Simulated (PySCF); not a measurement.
# Benzofuran-2-carbonyl fluoride (2q) (C9H5FO2): NMR shifts in solvents

Aim: compute the NMR shifts of Benzofuran-2-carbonyl fluoride (2q) (C9H5FO2) (`O=C(F)c1cc2ccccc2o1`), and see what a dielectric continuum does where one was used.

Computed with PySCF 2.14.0, with density-fitted response routines of our own, on a single molecule, in the gas phase or a continuum. Atoms count from 0, in the outputs and in this text.

**What was measured.**

Mengjie Cen, Xi Yang, Shanshan Zhang, Liguang Gan, Long Liu, Tieqiao Chen, Facile synthesis of acyl fluorides through deoxyfluorination of carboxylic acids (Electronic Supplementary Information) reports, for a solution: ¹⁹F shift of F2 in CDCl3 against CFCl3 17.4 ppm.

The results are compared with them further down.

### 1 The molecule as given

17 atoms, charge 0, multiplicity 1; geometry from: GFN2-xTB. The atoms were then displaced at random by about 0.01 Å, so the start is not that level's minimum.

Bonds of the start (Å): O0–C1 1.20, C1–F2 1.36, C1–C3 1.41, C3–C4 1.38, C4–C5 1.42, C5–C6 1.38, C6–C7 1.37, C7–C8 1.39, C8–C9 1.39, C9–C10 1.38, C10–O11 1.36, O11–C3 1.38, C10–C5 1.41, C4–H12 1.07, C6–H13 1.08, C7–H14 1.09, C8–H15 1.08, C9–H16 1.08.

### 2 Geometry optimisation at PBE0-D3(BJ)/def2-SVP

The job: settings as JSON, then the geometry in Å.

```
{"job": {"xc": "PBE0", "basis": "def2-SVP", "d3": "d3bj", "grid": 1, "shake": 0.01, "kind": "geom"}, "charge": 0, "multiplicity": 1}
O      3.836980    -1.431480    -1.187390
C      3.308200    -0.608630    -0.484610
F      4.087840     0.221830     0.264040
C      1.952760    -0.300190    -0.240630
C      1.352490     0.629790     0.579480
C     -0.051730     0.501010     0.438280
C     -1.157840     1.128370     0.986820
C     -2.395230     0.709120     0.579570
C     -2.565690    -0.328470    -0.324140
C     -1.480910    -0.979800    -0.888380
C     -0.228320    -0.553480    -0.486820
O      0.979440    -1.024060    -0.891340
H      1.854250     1.338060     1.205730
H     -1.065180     1.932530     1.707990
H     -3.297730     1.164170     0.989900
H     -3.560190    -0.621520    -0.623110
H     -1.585650    -1.765420    -1.615220
```

On the command line:

```console
OMP_NUM_THREADS=1 python probes_run.py task.json out
```

This one command runs all jobs of the session in turn.

What it wrote:

```text
step   0  E = -595.18577147  max force = 0.059573
step   1  E = -595.19021875  max force = 0.022914
step   2  E = -595.19057285  max force = 0.014088
step   3  E = -595.19174026  max force = 0.006933
step   4  E = -595.19223181  max force = 0.003593
step   5  E = -595.19225068  max force = 0.003625
step   6  E = -595.19231264  max force = 0.000496
step   7  E = -595.19230357  max force = 0.001133
step   8  E = -595.19231517  max force = 0.000289
optimisation converged
```

Run time: 3.4 min. Hardware: 1 thread of Arm Neoverse V1, shared host; peak memory 0.85 GiB.

Step by step:

| step | energy from step 0 (eV) | largest force component (eV/Å) |
| --- | --- | --- |
| 0 | 0.0000 | 3.0634 |
| 1 | -0.1210 | 1.1783 |
| 2 | -0.1307 | 0.7244 |
| 3 | -0.1624 | 0.3565 |
| 4 | -0.1758 | 0.1848 |
| 5 | -0.1763 | 0.1864 |
| 6 | -0.1780 | 0.0255 |
| 7 | -0.1777 | 0.0583 |
| 8 | -0.1781 | 0.0149 |

Close pairs (by a distance rule), those that changed most:

| bond | before (Å) | after (Å) | change (Å) |
| --- | --- | --- | --- |
| C1–C3 | 1.411 | 1.459 | +0.048 |
| C7–C8 | 1.386 | 1.410 | +0.023 |
| C1–F2 | 1.363 | 1.342 | -0.021 |
| O0–C1 | 1.204 | 1.184 | -0.021 |
| C5–C6 | 1.385 | 1.405 | +0.020 |
| C3–O11 | 1.377 | 1.357 | -0.019 |
| C6–C7 | 1.368 | 1.386 | +0.017 |
| C4–H12 | 1.070 | 1.087 | +0.017 |

The end geometry stands in the next job.

| at the end point | value |
| --- | --- |
| point group (found at 0.08 Å tolerance) | Cs |
| rotational constants (GHz, main isotopes) | 2.942, 0.562, 0.472 |
| dipole moment (D) | 4.29 |

### 3 Shielding tensors: PBE0/pcSseg-1 in acetone

The job: settings as JSON, then the geometry in Å.

```
{"job": {"kind": "nmr", "xc": "PBE0", "basis": "pcSseg-1", "solvent": "acetone", "pop": true}, "charge": 0, "multiplicity": 1}
O      3.703484    -1.483252    -1.292291
C      3.302699    -0.660719    -0.541076
F      4.134721     0.103702     0.182675
C      1.917466    -0.308967    -0.247205
C      1.389095     0.631750     0.591934
C     -0.031041     0.513061     0.459389
C     -1.149041     1.155093     1.017715
C     -2.408387     0.735148     0.620007
C     -2.573230    -0.305925    -0.316439
C     -1.485791    -0.956527    -0.884706
C     -0.228192    -0.522924    -0.476783
O      0.955384    -1.011229    -0.898092
H      1.956843     1.315571     1.218010
H     -1.026020     1.961737     1.743214
H     -3.294718     1.217323     1.037670
H     -3.583085    -0.608516    -0.602325
H     -1.598392    -1.763616    -1.609592
```

With the program's defaults for keys left out, this is: GIAO PBE0/pcSseg-1 NMR shielding, non-relativistic, IEF-PCM acetone.

What it wrote:

```text
coarse grid: 16136 points
cycle   1  E = -595.2845778802  dE =  2.640e+00  |g| = 9.586e-01  |ddm| = 4.458e+00
cycle   2  E = -594.9038776852  dE =  3.807e-01  |g| = 1.734e+00  |ddm| = 1.921e+00
cycle   3  E = -595.4502696848  dE = -5.464e-01  |g| = 2.108e-01  |ddm| = 1.319e+00
cycle   4  E = -595.4571216318  dE = -6.852e-03  |g| = 8.864e-02  |ddm| = 2.189e-01
cycle   5  E = -595.4582948458  dE = -1.173e-03  |g| = 1.891e-02  |ddm| = 6.388e-02
cycle   6  E = -595.4583696553  dE = -7.481e-05  |g| = 5.402e-03  |ddm| = 2.019e-02
cycle   7  E = -595.4583750063  dE = -5.351e-06  |g| = 1.921e-03  |ddm| = 4.884e-03
final grid: 161752 points
cycle   8  E = -595.5552275617  dE = -2.516e-05  |g| = 1.303e-02  |ddm| = 5.267e-02
cycle   9  E = -595.5551649699  dE =  6.259e-05  |g| = 2.287e-02  |ddm| = 2.621e-02
cycle  10  E = -595.5552587019  dE = -9.373e-05  |g| = 1.993e-03  |ddm| = 1.717e-02
cycle  11  E = -595.5552594761  dE = -7.743e-07  |g| = 3.900e-04  |ddm| = 1.752e-03
cycle  12  E = -595.5552594971  dE = -2.095e-08  |g| = 1.403e-04  |ddm| = 4.058e-04
cycle  13  E = -595.5552595005  dE = -3.423e-09  |g| = 3.922e-05  |ddm| = 1.391e-04
cycle  14  E = -595.5552595008  dE = -2.597e-10  |g| = 1.474e-05  |ddm| = 4.494e-05
converged SCF energy = -595.5552595008

GIAO shielding tensors (ppm)
atom      isotropic    diamagn.    paramagn.     s11        s22        s33       span
  0 O      -62.188     400.364    -462.553   -293.867   -170.242    277.545    571.412
  1 C       27.677     248.594    -220.917    -79.437     51.269    111.200    190.637
  2 F      164.717     475.422    -310.705    -35.315    221.881    307.585    342.900
  3 C       40.728     257.638    -216.910    -25.634     54.103     93.715    119.349
  4 C       56.069     247.014    -190.945    -28.365     41.073    155.498    183.863
  5 C       54.009     261.347    -207.339    -15.848     14.848    163.026    178.874
  6 C       53.453     248.181    -194.728    -46.098     32.828    173.629    219.727
  7 C       53.594     254.368    -200.774    -55.757     38.672    177.867    233.624
  8 C       47.616     253.647    -206.031    -61.504     28.209    176.143    237.647
  9 C       66.375     250.734    -184.358    -18.698     44.200    173.625    192.323
 10 C       23.589     257.206    -233.617    -54.893     14.961    110.700    165.592
 11 O       80.698     403.339    -322.641    -27.560     35.823    233.829    261.389
 12 H       23.030      31.991      -8.961     19.113     23.743     26.234      7.120
 13 H       22.933      30.665      -7.732     18.117     24.050     26.632      8.515
 14 H       23.425      28.666      -5.242     19.370     24.590     26.314      6.944
 15 H       23.230      28.516      -5.286     19.170     24.258     26.261      7.091
 16 H       23.226      29.598      -6.371     18.387     24.539     26.753      8.366
```

It took 59 s on 1 thread of Arm Neoverse V1, shared host; peak memory 1.3 GiB.

Shifts follow as δ = σ(reference) − σ, with reference shieldings (ppm) from runs at the same level and on the same kind of geometry: ¹H TMS 31.24, ¹³C TMS 185.4, ¹⁹F CFCl3 180.4, ¹⁷O H2O 342.8. The references are single molecules in the same continuum, so shifts against H2O, NH3, PH3, H3PO4 or CFCl3 are not on the usual liquid scales and can be off by tens of ppm.

| atoms | environment | σ (ppm) | δ (ppm) | measured |
| --- | --- | --- | --- | --- |
| C10 | ring-fusion aromatic carbon | 23.6 | 161.8 | – |
| C1 | carbonyl carbon | 27.7 | 157.8 | – |
| C3 | substituted aromatic carbon next to the ring oxygen | 40.7 | 144.7 | – |
| C8 | aromatic CH | 47.6 | 137.8 | – |
| C6 | aromatic CH | 53.5 | 132.0 | – |
| C7 | aromatic CH | 53.6 | 131.8 | – |
| C5 | ring-fusion aromatic carbon | 54.0 | 131.4 | – |
| C4 | aromatic CH | 56.1 | 129.4 | – |
| C9 | aromatic CH | 66.4 | 119.1 | – |
| H13 | hydrogen on an aromatic CH | 22.93 | 8.31 | – |
| H12 | hydrogen on an aromatic CH | 23.03 | 8.21 | – |
| H16 | hydrogen on an aromatic CH | 23.23 | 8.01 | – |
| H15 | hydrogen on an aromatic CH | 23.23 | 8.01 | – |
| H14 | hydrogen on an aromatic CH | 23.42 | 7.82 | – |
| O0 | carbonyl oxygen | -62.2 | 405.0 | – |
| O11 | aromatic ring oxygen | 80.7 | 262.1 | – |
| F2 | fluorine bonded to C | 164.7 | 15.7 | 17.4 |

Sources of the measured values: solution, CDCl3; Mengjie Cen, Xi Yang, Shanshan Zhang, Liguang Gan, Long Liu, Tieqiao Chen, Facile synthesis of acyl fluorides through deoxyfluorination of carboxylic acids (Electronic Supplementary Information), against CFCl3.

Charges from the same density, by scheme (e):

| atoms | Mulliken | IAO | Hirshfeld | ESP fit |
| --- | --- | --- | --- | --- |
| O0 | -0.39 | -0.42 | -0.26 | -0.50 |
| C1 | 0.65 | 0.61 | 0.22 | 0.72 |
| F2 | -0.26 | -0.28 | -0.08 | -0.25 |
| C3 | 0.04 | 0.09 | 0.03 | 0.12 |
| C4 | 0.02 | -0.16 | -0.05 | -0.48 |
| C5 | -0.22 | -0.05 | -0.03 | 0.19 |
| C6 | -0.02 | -0.15 | -0.04 | -0.26 |
| C7 | -0.10 | -0.16 | -0.05 | -0.25 |
| C8 | -0.09 | -0.14 | -0.04 | -0.08 |
| C9 | -0.06 | -0.18 | -0.06 | -0.40 |
| C10 | 0.27 | 0.19 | 0.07 | 0.41 |
| O11 | -0.42 | -0.24 | -0.07 | -0.32 |

Mayer bond orders: O0–C1 2.01, C1–F2 0.99, C1–C3 1.03, C3–C4 1.47, C4–C5 1.19, C5–C6 1.28, C6–C7 1.51, C7–C8 1.37, C8–C9 1.48, C9–C10 1.39, C10–O11 1.02, O11–C3 1.02, C10–C5 1.24.

Ring of atoms C3, C4, C5, C10, O11: NICS(0) -10.8, NICS(1) -10.0, NICS(1)zz -22.8 ppm (means of both faces).

Ring of atoms C5, C6, C7, C8, C9, C10: NICS(0) -9.7, NICS(1) -11.7, NICS(1)zz -29.0 ppm (means of both faces).

### 4 Shielding tensors: PBE0/pcSseg-1 in chloroform

Settings changed since step 3:

```diff
@@ -1,2 +1,2 @@
-{"job": {"kind": "nmr", "xc": "PBE0", "basis": "pcSseg-1", "solvent": "acetone", "pop": true}, "charge": 0, "multiplicity": 1}
+{"job": {"kind": "nmr", "xc": "PBE0", "basis": "pcSseg-1", "solvent": "chloroform", "pop": false}, "charge": 0, "multiplicity": 1}
 O      3.703484    -1.483252    -1.292291
```

Level: GIAO PBE0/pcSseg-1 NMR shielding, non-relativistic, IEF-PCM chloroform.

What it wrote:

```text
coarse grid: 16136 points
cycle   1  E = -595.2793798214  dE =  2.646e+00  |g| = 9.647e-01  |ddm| = 4.458e+00
cycle   2  E = -594.8701901598  dE =  4.092e-01  |g| = 1.779e+00  |ddm| = 1.974e+00
cycle   3  E = -595.4467378831  dE = -5.765e-01  |g| = 2.234e-01  |ddm| = 1.377e+00
cycle   4  E = -595.4545244809  dE = -7.787e-03  |g| = 9.195e-02  |ddm| = 2.325e-01
cycle   5  E = -595.4557821737  dE = -1.258e-03  |g| = 2.063e-02  |ddm| = 6.736e-02
cycle   6  E = -595.4558717758  dE = -8.960e-05  |g| = 6.441e-03  |ddm| = 2.319e-02
cycle   7  E = -595.4558793538  dE = -7.578e-06  |g| = 2.487e-03  |ddm| = 6.430e-03
final grid: 161752 points
cycle   8  E = -595.5527457011  dE = -2.559e-05  |g| = 1.275e-02  |ddm| = 5.265e-02
cycle   9  E = -595.5526815911  dE =  6.411e-05  |g| = 2.288e-02  |ddm| = 2.545e-02
cycle  10  E = -595.5527753567  dE = -9.377e-05  |g| = 2.039e-03  |ddm| = 1.679e-02
cycle  11  E = -595.5527761723  dE = -8.156e-07  |g| = 3.894e-04  |ddm| = 1.830e-03
cycle  12  E = -595.5527761940  dE = -2.171e-08  |g| = 1.342e-04  |ddm| = 3.996e-04
cycle  13  E = -595.5527761974  dE = -3.369e-09  |g| = 3.549e-05  |ddm| = 1.358e-04
cycle  14  E = -595.5527761976  dE = -2.365e-10  |g| = 1.234e-05  |ddm| = 4.115e-05
converged SCF energy = -595.5527761976

GIAO shielding tensors (ppm)
atom      isotropic    diamagn.    paramagn.     s11        s22        s33       span
  0 O      -70.446     400.115    -470.561   -306.601   -181.334    276.595    583.196
  1 C       28.251     248.499    -220.248    -79.999     51.232    113.521    193.520
  2 F      164.351     475.515    -311.165    -36.695    221.778    307.969    344.664
  3 C       40.400     257.412    -217.013    -26.476     53.880     93.795    120.271
  4 C       57.261     247.468    -190.207    -26.820     43.392    155.211    182.031
  5 C       53.975     261.371    -207.396    -15.959     14.837    163.048    179.007
  6 C       53.953     248.475    -194.522    -45.618     34.277    173.199    218.816
  7 C       53.880     254.349    -200.469    -55.433     39.576    177.497    232.929
  8 C       48.112     253.719    -205.607    -60.967     29.526    175.776    236.743
  9 C       66.322     250.908    -184.586    -18.919     44.522    173.363    192.282
 10 C       23.603     257.037    -233.434    -54.531     14.461    110.879    165.410
 11 O       78.295     403.075    -324.780    -31.485     32.982    233.388    264.872
 12 H       23.169      32.091      -8.922     19.282     23.869     26.355      7.074
 13 H       23.031      30.754      -7.723     18.239     24.114     26.740      8.501
 14 H       23.502      28.690      -5.188     19.454     24.650     26.402      6.948
 15 H       23.312      28.556      -5.244     19.260     24.333     26.343      7.082
 16 H       23.280      29.659      -6.379     18.463     24.576     26.801      8.338
```

Wall time 43 s (1 thread of Arm Neoverse V1, shared host); peak memory 1.3 GiB.

This run: δ C10 161.6, C1 156.9, C3 144.8, C8 137.1, H13 8.22, H12 8.08 ppm.

### 5 Shielding tensors: PBE0/pcSseg-1 in cyclohexane

Settings changed since step 4:

```diff
@@ -1,2 +1,2 @@
-{"job": {"kind": "nmr", "xc": "PBE0", "basis": "pcSseg-1", "solvent": "chloroform", "pop": false}, "charge": 0, "multiplicity": 1}
+{"job": {"kind": "nmr", "xc": "PBE0", "basis": "pcSseg-1", "solvent": "cyclohexane", "pop": false}, "charge": 0, "multiplicity": 1}
 O      3.703484    -1.483252    -1.292291
```

Level: GIAO PBE0/pcSseg-1 NMR shielding, non-relativistic, IEF-PCM cyclohexane.

What it wrote:

```text
coarse grid: 16136 points
cycle   1  E = -595.2720384096  dE =  2.653e+00  |g| = 9.736e-01  |ddm| = 4.459e+00
cycle   2  E = -594.8180342215  dE =  4.540e-01  |g| = 1.846e+00  |ddm| = 2.061e+00
cycle   3  E = -595.4416434886  dE = -6.236e-01  |g| = 2.434e-01  |ddm| = 1.467e+00
cycle   4  E = -595.4510276006  dE = -9.384e-03  |g| = 9.736e-02  |ddm| = 2.542e-01
cycle   5  E = -595.4524304446  dE = -1.403e-03  |g| = 2.410e-02  |ddm| = 7.476e-02
cycle   6  E = -595.4525528469  dE = -1.224e-04  |g| = 8.594e-03  |ddm| = 2.917e-02
cycle   7  E = -595.4525671725  dE = -1.433e-05  |g| = 3.239e-03  |ddm| = 9.484e-03
cycle   8  E = -595.4525693229  dE = -2.150e-06  |g| = 7.883e-04  |ddm| = 3.450e-03
final grid: 161752 points
cycle   9  E = -595.5494365342  dE = -1.777e-05  |g| = 1.499e-02  |ddm| = 5.098e-02
cycle  10  E = -595.5493384534  dE =  9.808e-05  |g| = 2.735e-02  |ddm| = 3.378e-02
cycle  11  E = -595.5494782828  dE = -1.398e-04  |g| = 2.612e-03  |ddm| = 2.297e-02
cycle  12  E = -595.5494796726  dE = -1.390e-06  |g| = 4.433e-04  |ddm| = 2.415e-03
cycle  13  E = -595.5494797013  dE = -2.870e-08  |g| = 1.575e-04  |ddm| = 4.675e-04
cycle  14  E = -595.5494797059  dE = -4.621e-09  |g| = 5.101e-05  |ddm| = 1.648e-04
cycle  15  E = -595.5494797063  dE = -4.407e-10  |g| = 1.838e-05  |ddm| = 5.414e-05
converged SCF energy = -595.5494797063

GIAO shielding tensors (ppm)
atom      isotropic    diamagn.    paramagn.     s11        s22        s33       span
  0 O      -81.929     399.780    -481.709   -324.390   -196.785    275.387    599.776
  1 C       29.011     248.340    -219.329    -80.742     51.219    116.557    197.299
  2 F      163.490     475.611    -312.120    -39.159    221.425    308.205    347.364
  3 C       39.904     257.122    -217.218    -27.762     53.597     93.878    121.640
  4 C       58.762     247.990    -189.227    -24.857     46.341    154.803    179.660
  5 C       53.890     261.398    -207.508    -16.138     14.739    163.069    179.207
  6 C       54.519     248.816    -194.297    -45.068     35.984    172.640    217.708
  7 C       54.265     254.323    -200.059    -54.968     40.760    177.002    231.971
  8 C       48.811     253.794    -204.983    -60.159     31.298    175.294    235.453
  9 C       66.342     251.148    -184.806    -19.090     45.135    172.981    192.070
 10 C       23.673     256.839    -233.167    -53.979     13.865    111.132    165.111
 11 O       75.302     402.752    -327.449    -36.359     29.404    232.862    269.221
 12 H       23.344      32.213      -8.869     19.489     24.034     26.510      7.021
 13 H       23.153      30.867      -7.715     18.391     24.193     26.874      8.483
 14 H       23.603      28.724      -5.121     19.564     24.732     26.514      6.951
 15 H       23.423      28.613      -5.189     19.380     24.438     26.452      7.072
 16 H       23.362      29.755      -6.394     18.578     24.633     26.873      8.295
```

Run time: 42 s. Hardware: 1 thread of Arm Neoverse V1, shared host; peak memory 1.4 GiB.

In short: δ C10 161.1, C1 155.8, C3 144.9, C8 136.0, H13 8.10, H12 7.91 ppm.

### 6 NMR shieldings: WP04/pcSseg-1 in chloroform

Settings changed since step 5:

```diff
@@ -1,2 +1,2 @@
-{"job": {"kind": "nmr", "xc": "PBE0", "basis": "pcSseg-1", "solvent": "cyclohexane", "pop": false}, "charge": 0, "multiplicity": 1}
+{"job": {"kind": "nmr", "xc": "WP04", "basis": "pcSseg-1", "solvent": "chloroform", "pop": false}, "charge": 0, "multiplicity": 1}
 O      3.703484    -1.483252    -1.292291
```

Method: GIAO WP04/pcSseg-1 NMR shielding, non-relativistic, IEF-PCM chloroform.

What it wrote:

```text
coarse grid: 16136 points
cycle   1  E = -608.5338467263  dE =  2.437e+00  |g| = 1.420e+00  |ddm| = 4.607e+00
cycle   2  E = -607.4927552384  dE =  1.041e+00  |g| = 2.714e+00  |ddm| = 3.018e+00
cycle   3  E = -608.8355475583  dE = -1.343e+00  |g| = 4.861e-01  |ddm| = 2.294e+00
cycle   4  E = -608.8768420480  dE = -4.129e-02  |g| = 1.858e-01  |ddm| = 4.816e-01
cycle   5  E = -608.8816401164  dE = -4.798e-03  |g| = 5.850e-02  |ddm| = 1.421e-01
cycle   6  E = -608.8823414008  dE = -7.013e-04  |g| = 1.779e-02  |ddm| = 6.185e-02
cycle   7  E = -608.8824092240  dE = -6.782e-05  |g| = 6.556e-03  |ddm| = 1.798e-02
cycle   8  E = -608.8824177913  dE = -8.567e-06  |g| = 2.205e-03  |ddm| = 6.641e-03
final grid: 161752 points
cycle   9  E = -609.0240530587  dE = -4.458e-05  |g| = 1.431e-02  |ddm| = 6.314e-02
cycle  10  E = -609.0239273468  dE =  1.257e-04  |g| = 2.881e-02  |ddm| = 3.478e-02
cycle  11  E = -609.0240925771  dE = -1.652e-04  |g| = 3.425e-03  |ddm| = 2.476e-02
cycle  12  E = -609.0240949987  dE = -2.422e-06  |g| = 6.260e-04  |ddm| = 2.992e-03
cycle  13  E = -609.0240950503  dE = -5.158e-08  |g| = 2.439e-04  |ddm| = 6.133e-04
cycle  14  E = -609.0240950609  dE = -1.061e-08  |g| = 9.777e-05  |ddm| = 2.393e-04
cycle  15  E = -609.0240950625  dE = -1.561e-09  |g| = 3.053e-05  |ddm| = 8.721e-05
cycle  16  E = -609.0240950627  dE = -2.001e-10  |g| = 8.964e-06  |ddm| = 3.034e-05
converged SCF energy = -609.0240950627

GIAO shielding tensors (ppm)
atom      isotropic    diamagn.    paramagn.     s11        s22        s33       span
  0 O      -69.304     402.078    -471.382   -296.960   -175.621    264.668    561.628
  1 C       15.883     251.554    -235.672    -93.886     36.924    104.609    198.495
  2 F      170.107     477.852    -307.745    -26.558    226.227    310.651    337.209
  3 C       27.041     257.203    -230.161    -37.647     36.998     81.773    119.420
  4 C       42.799     248.892    -206.093    -40.697     25.604    143.491    184.188
  5 C       40.236     261.053    -220.816    -29.325      0.434    149.600    178.925
  6 C       42.147     251.022    -208.875    -57.393     23.563    160.270    217.663
  7 C       41.421     254.620    -213.199    -67.784     27.917    164.130    231.913
  8 C       35.534     253.964    -218.430    -73.796     18.054    162.343    236.139
  9 C       54.098     253.235    -199.137    -30.858     32.810    160.343    191.201
 10 C        9.386     258.449    -249.063    -68.671     -0.458     97.287    165.958
 11 O       73.273     404.963    -331.690    -26.074     26.679    219.214    245.289
 12 H       23.647      32.936      -9.289     19.983     23.980     26.977      6.993
 13 H       23.674      31.600      -7.926     19.123     24.463     27.436      8.313
 14 H       24.107      28.679      -4.572     20.251     24.950     27.120      6.869
 15 H       23.915      28.542      -4.627     20.083     24.606     27.055      6.972
 16 H       23.898      30.422      -6.524     19.275     24.901     27.517      8.242
```

Run time: 44 s. Hardware: 1 thread of Arm Neoverse V1, shared host; peak memory 1.3 GiB.

Key values: δ C10 163.7, C1 157.2, C3 146.1, C8 137.6, H12 7.90, H13 7.87 ppm.

(Part 1 of 2 ends here.)
